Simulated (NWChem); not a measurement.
# IBr (iodine monobromide) at PBE/def2-TZVP (core potential)

We compute energy and gradient of IBr (iodine monobromide). 

Program for the calculation: NWChem 7.3.0.

4 further runs of the same task are left out: 4 that didn't finish. Runs told in other sessions of the task aren't counted.

**What was measured.**

From NIST CCCBDB, for the gas: dipole moment 0.74 D.

The runs below are set against these values where they give the same quantity.

**1. The structure to begin with**

IBr: 2 atoms, total charge 0, spin state singlet. SMILES: `BrI`. The coordinates come from a PBE0-D4/def2-TZVP relaxation.

Bond lengths: Br1–I2 2.464 Å.

**2. Energy and gradient at PBE/def2-TZVP (core potential)**

m1.nw

```
start m1
title "BrI PBE"
memory 2200 mb

geometry units angstrom noautosym nocenter noautoz
   Br     0.000000     0.000000    -0.002890
   I      0.000000     0.000000     2.460860
end

basis spherical bse
   Br library def2-TZVP
   I library def2-TZVP
end

ecp bse
   I library def2-TZVP
end

dft
   xc xpbe96 cpbe96
   grid fine
   convergence energy 1e-08
   maxiter 100
   mulliken
   noprint "final vectors analysis"
end

task dft gradient
```

Launch:

```console
$ nwchem m1.nw > m1.out
```

What it wrote:

```text
[...]
          Wavefunction type:  closed shell.
          No. of atoms     :     2
          No. of electrons :    60
[...]
          Charge           :     0
          Spin multiplicity:     1
[...]
          AO basis - number of functions:    98
[...]
              XC Information
              --------------
          PerdewBurkeErnzerhof Exchange Functional  1.000
            Perdew 1991 LDA Correlation Functional  1.000 local
           PerdewBurkeErnz. Correlation Functional  1.000 non-local
[...]
 d= 0,ls=0.0,diis     1  -2871.4401266599 -3.06D+03  1.00D-02  7.90D-01     7.1
[...]
 d= 0,ls=0.0,diis    10  -2871.4738665887 -5.88D-09  3.55D-07  2.01D-09    45.1
         Total DFT energy =    -2871.473866588733
      One electron energy =    -4474.062039451457
           Coulomb energy =     1527.765658100976
    Exchange-Corr. energy =     -113.114610707449
 Nuclear repulsion energy =      187.937125469198
[...]
      Total Density - Mulliken Population Analysis
     ---------------------------------------------
    Atom       Charge   Shell Charges
 -----------   ------   -------------------------------------------------------
    1 Br  35    35.11   2.00  2.01  1.16  0.78  1.09  0.94  6.00  5.92  1.33  2.64  1.18  8.94  1.01  0.05  0.06  0.01
    2 I   25    24.89   0.19 -0.79  1.64  0.98  1.23  0.72 -0.49  6.43  1.39  2.62  0.87  9.17  0.83  0.08  0.00  0.01
[...]
  wavefunction    = closed shell
                         DFT ENERGY GRADIENTS
    atom               coordinates                        gradient
                 x          y          z           x          y          z
   1 Br      0.000000   0.000000  -0.005461   -0.000000   0.000000   0.007758
   2 I       0.000000   0.000000   4.650351    0.000000  -0.000000  -0.007758
[...]
```

It took 65 s on 1 thread of Intel Xeon Platinum 8259CL at 2.50GHz (Skylake/Cascade Lake), shared host; peak memory 0.13 GiB.

**3. What came out**

Level: PBE/def2-TZVP (core potential).

| quantity | value |
| --- | --- |
| total energy | -2871.47387 Eh |
| dipole moment | 0.66 D |
| largest force on an atom | 0.399 eV/Å |

**Reading.** The largest force is 0.40 eV/Å: the shape isn't a stationary point for this species at this level. Experiment gives 0.74 D for the dipole moment (NIST CCCBDB), so the computed value is 0.08 D (11 %) too low.
